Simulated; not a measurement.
# C₂H₃F₂NSi: one molecule under many settings

Aim: run C₂H₃F₂NSi under a spread of inputs, and see what each costs and gives.

Computed with an electronic-structure code, Gaussian basis. Level: the settings change from run to run.

### 1 The geometry

The geometry comes from an earlier relaxation with PBE0-D4 in a triple-zeta def2 set; it is a stationary point, not always the lowest conformer.

SMILES `C=C=N[SiH](F)F`, 9 atoms, charge 0, spin multiplicity 1.

Atoms are counted from 1 here; the program's logs count them from 0.

Bond lengths: C1–C2 1.305 Å, C1–H7 1.081 Å, C1–H8 1.081 Å, C2–N3 1.209 Å, N3–Si4 1.703 Å, Si4–F5 1.583 Å, Si4–F6 1.578 Å, Si4–H9 1.465 Å. Angles: C2–C1–H7 120.0°, C2–C1–H8 120.1°, H7–C1–H8 120.0°, C1–C2–N3 177.2°, C2–N3–Si4 138.4°, N3–Si4–F5 112.6°, N3–Si4–F6 107.3°, N3–Si4–H9 110.3°, F5–Si4–F6 107.1°, F5–Si4–H9 109.4°, F6–Si4–H9 110.1°.

### 2 LC-wPBE/cc-pVTZ

Options: atoms shaken by 0.08 Å, high accuracy.

Input file in.yaml:

```yaml
crystal:
  periodic: [false, false, false]
  atoms:
    - {symbol: C, position_ang: [-1.299771, -1.098971, 1.329216]}
    - {symbol: C, position_ang: [-0.482913, -0.904949, 0.409659]}
    - {symbol: N, position_ang: [0.083096, -0.278183, -0.546798]}
    - {symbol: Si, position_ang: [1.093218, 0.943090, -0.998297]}
    - {symbol: F, position_ang: [1.001826, 2.126189, 0.053128]}
    - {symbol: F, position_ang: [0.504718, 1.567702, -2.441614]}
    - {symbol: H, position_ang: [-2.303605, -1.070932, 1.349712]}
    - {symbol: H, position_ang: [-0.633270, -1.785277, 2.133689]}
    - {symbol: H, position_ang: [2.432772, 0.591838, -1.286436]}
basis:
  gaussian: {orbitals: cc-pVTZ}
hamiltonian: {xc: {name: LC-wPBE}}
accuracy: high
```

Command:

```console
$ dft run in.yaml --threads 4 --pin off --events-out ev --progress --plain --max-ram 10444MiB
```

Log:

```text
Functional definition: LC-wPBE
  name "LC-wPBE"
  cite "Vydrov & Scuseria, J. Chem. Phys. 125, 234109 (2006) doi:10.1063/1.2409292"
  cite "Heyd & Scuseria, J. Chem. Phys. 120, 7274 (2004) doi:10.1063/1.1668634"
  cite "Ernzerhof & Perdew, J. Chem. Phys. 109, 3313 (1998) doi:10.1063/1.476928"
  cite "Perdew, Burke & Ernzerhof, Phys. Rev. Lett. 77, 3865 (1996) doi:10.1103/PhysRevLett.77.3865"
  parent pbe
  parameter omega = 0.4/bohr
  exchange = pbe_x_sr(omega) + exact_x_lr(omega)
  correlation = pbe_c
3886 factors; integrals over basis functions are off by at most 2.2e-8 eV
716 factors; integrals over basis functions are off by at most 2.2e-9 eV
mean field evaluation 1: about -16915.2825 eV, gradient 6.0e1 eV
mean field evaluation 2: about -16916.1402 eV, gradient 6.1e1 eV
mean field evaluation 4: about -16921.1241 eV, gradient 2.0e0 eV
mean field evaluation 8: about -16921.1410 eV, gradient 3.1e-1 eV
mean field evaluation 16: about -16921.1415 eV, gradient 6.5e-4 eV
mean field -16921.14154520 eV, -621.8404822246 hartree, gradient 8.2e-8 eV, S^2 0.000000; 0 other end points of the search recorded, 0 dependent functions left out
reference -16921.14154520 eV, -621.8404822246 hartree; 27, 27 occupied and 199, 199 virtual orbitals, 3886 factors
Total energy: -16921.14154520 eV, -621.8404822246 hartree
```

It took 7 s on 4 threads, shared host; peak memory 1.4 GiB.

### 3 rPW86-PBE/aug-cc-pVDZ

Set apart from the defaults: charge +1, multiplicity 2, restricted open-shell orbitals, D4 dispersion.

Input file in.yaml:

```yaml
crystal:
  periodic: [false, false, false]
  atoms:
    - {symbol: C, position_ang: [-1.305068, -1.193132, 1.331949]}
    - {symbol: C, position_ang: [-0.581011, -0.746121, 0.342794]}
    - {symbol: N, position_ang: [0.076033, -0.380603, -0.604201]}
    - {symbol: Si, position_ang: [1.079345, 0.928168, -1.029761]}
    - {symbol: F, position_ang: [1.066094, 2.080892, 0.054589]}
    - {symbol: F, position_ang: [0.506522, 1.542992, -2.365823]}
    - {symbol: H, position_ang: [-2.352644, -0.933487, 1.394762]}
    - {symbol: H, position_ang: [-0.856150, -1.814178, 2.094504]}
    - {symbol: H, position_ang: [2.455379, 0.469171, -1.235913]}
basis:
  gaussian: {orbitals: aug-cc-pVDZ}
total_charge: 1
magnetization: {spin_polarized: false, initial_magnetization: 1}
hamiltonian: {xc: {name: rPW86-PBE}, dispersion: d4}
```

The command is unchanged.

Log:

```text
Functional definition: rPW86-PBE
  name "rPW86-PBE"
  cite "Murray, Lee & Langreth, J. Chem. Theory Comput. 5, 2754 (2009) doi:10.1021/ct900365q"
  cite "Perdew, Burke & Ernzerhof, Phys. Rev. Lett. 77, 3865 (1996) doi:10.1103/PhysRevLett.77.3865"
  parent pbe
  exchange = rpw86_x
  correlation = pbe_c
1571 factors; their error is unknown
mean field evaluation 1: about -16924.1994 eV, gradient 1.0e2 eV
mean field evaluation 2: about -16838.3306 eV, gradient 2.2e2 eV
mean field evaluation 4: about -16941.8031 eV, gradient 2.1e1 eV
mean field evaluation 8: about -16942.8400 eV, gradient 3.6e-1 eV
mean field evaluation 16: about -16942.7728 eV, gradient 8.3e-4 eV
mean field evaluation 32: about -16942.6470 eV, gradient 3.1e0 eV
mean field evaluation 64: about -16905.5804 eV, gradient 6.2e1 eV
mean field -16942.77284050 eV, -622.6354176646 hartree, gradient 1.5e-5 eV, S^2 0.750000; 3 other end points of the search recorded, 0 dependent functions left out
reference -16942.77299589 eV, -622.6354233750 hartree; 27, 26 occupied and 142, 143 virtual orbitals, 1571 factors
Total energy: -16942.96263164 eV, -622.6423923601 hartree
```

It took 9 s on 4 threads, shared host; peak memory 0.5 GiB.

### 4 RPBE/def2-SVP

in.yaml, as its differences from that of step 3:

```diff
@@ -13,5 +13,3 @@
 basis:
-  gaussian: {orbitals: aug-cc-pVDZ}
-total_charge: 1
-magnetization: {spin_polarized: false, initial_magnetization: 1}
-hamiltonian: {xc: {name: rPW86-PBE}, dispersion: d4}
+  gaussian: {orbitals: def2-SVP}
+hamiltonian: {xc: {name: RPBE}}
```

Launched as before.

Log:

```text
Functional definition: RPBE
  name "RPBE"
  cite "Hammer, Hansen & Nørskov, Phys. Rev. B 59, 7413 (1999) doi:10.1103/PhysRevB.59.7413"
  cite "Perdew, Burke & Ernzerhof, Phys. Rev. Lett. 77, 3865 (1996) doi:10.1103/PhysRevLett.77.3865"
  parameter kappa = 0.804
  parameter beta = 0.06672455060314922
  exchange = rpbe_x(kappa = kappa, mu = beta*pi^2/3)
  correlation = pbe_c(beta = beta)
1154 factors; their error is unknown
mean field evaluation 1: about -16906.5868 eV, gradient 6.7e1 eV
mean field evaluation 2: about -16894.3005 eV, gradient 1.0e2 eV
mean field evaluation 4: about -16915.8207 eV, gradient 5.4e0 eV
mean field evaluation 8: about -16915.8946 eV, gradient 1.1e-1 eV
mean field evaluation 16: about -16915.8201 eV, gradient 1.6e-4 eV
mean field -16915.82012079 eV, -621.6449234843 hartree, gradient 1.6e-5 eV, S^2 0.000000; 0 other end points of the search recorded, 0 dependent functions left out
reference -16915.82015530 eV, -621.6449247525 hartree; 27, 27 occupied and 76, 76 virtual orbitals, 1154 factors
Total energy: -16915.82015530 eV, -621.6449247525 hartree
```

It took 0.6 s on 4 threads, shared host.

### 5 CAM-B3LYP/def2-TZVP

Options: D3(BJ) dispersion, high accuracy.

in.yaml, as its differences from that of step 4:

```diff
@@ -13,3 +13,5 @@
 basis:
-  gaussian: {orbitals: def2-SVP}
-hamiltonian: {xc: {name: RPBE}}
+  gaussian: {orbitals: def2-TZVP}
+hamiltonian: {xc: {name: CAM-B3LYP}, dispersion: d3bj}
+accuracy: high
+output: {forces: true}
```

Same command.

Log:

```text
Functional definition: CAM-B3LYP
  name "CAM-B3LYP"
  cite "Yanai, Tew & Handy, Chem. Phys. Lett. 393, 51 (2004) doi:10.1016/j.cplett.2004.06.011"
  cite "Iikura, Tsuneda, Yanai & Hirao, J. Chem. Phys. 115, 3540 (2001) doi:10.1063/1.1383587"
  cite "Becke, Phys. Rev. A 38, 3098 (1988) doi:10.1103/PhysRevA.38.3098"
  cite "Lee, Yang & Parr, Phys. Rev. B 37, 785 (1988) doi:10.1103/PhysRevB.37.785"
  cite "Vosko, Wilk & Nusair, Can. J. Phys. 58, 1200 (1980) doi:10.1139/p80-159"
  parameter alpha = 0.19
  parameter beta = 0.46
  parameter omega = 0.33/bohr
  parameter ac = 0.81
  # Exact exchange under (alpha + beta erf(omega r))/r, Becke's under what is left of 1/r.
  exchange = (1 - alpha - beta)*b88_x + beta*b88_x_sr(omega) + alpha*exact_x + beta*exact_x_lr(omega)
  correlation = (1 - ac)*vwn5_c + ac*lyp_c
3610 factors; integrals over basis functions are off by at most 3.6e-8 eV
529 factors; integrals over basis functions are off by at most 1.9e-9 eV
mean field evaluation 1: about -16921.5192 eV, gradient 6.5e1 eV
mean field evaluation 2: about -16921.0777 eV, gradient 7.1e1 eV
mean field evaluation 4: about -16928.5952 eV, gradient 2.0e0 eV
mean field evaluation 8: about -16928.8013 eV, gradient 3.9e-1 eV
mean field evaluation 16: about -16928.8016 eV, gradient 2.3e-4 eV
mean field -16928.80155623 eV, -622.1219824378 hartree, gradient 7.7e-8 eV, S^2 0.000000; 0 other end points of the search recorded, 0 dependent functions left out
the calculation of the forces begins
reference -16928.80157843 eV, -622.1219832536 hartree; 27, 27 occupied and 183, 183 virtual orbitals, 3610 factors
Total energy: -16928.94208748 eV, -622.1271468659 hartree
Atom 0 at    -1.305068    -1.193132     1.331949 Å, force     0.062073     0.047825    -0.073427 eV/Å
Atom 1 at    -0.581011    -0.746121     0.342794 Å, force     0.034173    -0.006043    -0.093008 eV/Å
Atom 2 at     0.076033    -0.380603    -0.604201 Å, force    -0.100531     0.012718     0.226540 eV/Å
Atom 3 at     1.079345     0.928168    -1.029761 Å, force     0.089104    -0.112194    -0.032032 eV/Å
Atom 4 at     1.066094     2.080892     0.054589 Å, force    -0.012842    -0.033317    -0.024722 eV/Å
Atom 5 at     0.506522     1.542992    -2.365823 Å, force     0.011506     0.001609     0.036206 eV/Å
Atom 6 at    -2.352644    -0.933487     1.394762 Å, force     0.074908    -0.016155    -0.006361 eV/Å
Atom 7 at    -0.856150    -1.814178     2.094504 Å, force    -0.028746     0.045179    -0.054960 eV/Å
Atom 8 at     2.455379     0.469171    -1.235913 Å, force    -0.129645     0.060377     0.021763 eV/Å
Dipole moment:     0.049094    -0.233269     0.219347 e Å
```

Wall time 11 s (4 threads, shared host); peak memory 1.4 GiB.

Largest force 0.248 eV/Å, dipole 1.56 D.

### 6 revPBE/cc-pVDZ

This run has charge +1, multiplicity 2, high accuracy.

in.yaml, as its differences from that of step 5:

```diff
@@ -13,5 +13,6 @@
 basis:
-  gaussian: {orbitals: def2-TZVP}
-hamiltonian: {xc: {name: CAM-B3LYP}, dispersion: d3bj}
+  gaussian: {orbitals: cc-pVDZ}
+total_charge: 1
+magnetization: {spin_polarized: true, initial_magnetization: 1}
+hamiltonian: {xc: {name: revPBE}}
 accuracy: high
-output: {forces: true}
```

Launched as before.

Log:

```text
Functional definition: revPBE
  name "revPBE"
  cite "Zhang & Yang, Phys. Rev. Lett. 80, 890 (1998) doi:10.1103/PhysRevLett.80.890"
  cite "Perdew, Burke & Ernzerhof, Phys. Rev. Lett. 77, 3865 (1996) doi:10.1103/PhysRevLett.77.3865"
  parameter kappa = 1.245
  parameter beta = 0.06672455060314922
  exchange = pbe_x(kappa = kappa, mu = beta*pi^2/3)
  correlation = pbe_c(beta = beta)
2294 factors; integrals over basis functions are off by at most 3.5e-9 eV
mean field evaluation 1: about -16899.7305 eV, gradient 6.2e1 eV
mean field evaluation 2: about -16830.4412 eV, gradient 1.4e2 eV
mean field evaluation 4: about -16912.2023 eV, gradient 1.4e1 eV
mean field evaluation 8: about -16913.1120 eV, gradient 3.1e-1 eV
mean field evaluation 16: about -16913.1063 eV, gradient 6.6e-4 eV
mean field evaluation 32: about -16912.3729 eV, gradient 3.4e0 eV
mean field -16913.10634505 eV, -621.5451940653 hartree, gradient 2.0e-8 eV, S^2 0.756946; 1 other end points of the search recorded, 0 dependent functions left out
reference -16913.10634965 eV, -621.5451942345 hartree; 27, 26 occupied and 76, 77 virtual orbitals, 2294 factors
Total energy: -16913.10634965 eV, -621.5451942345 hartree
```

Wall time 2.7 s (4 threads, shared host); peak memory 0.37 GiB.

⟨S²⟩ 0.757.

(Continued in part 2 of 2.)
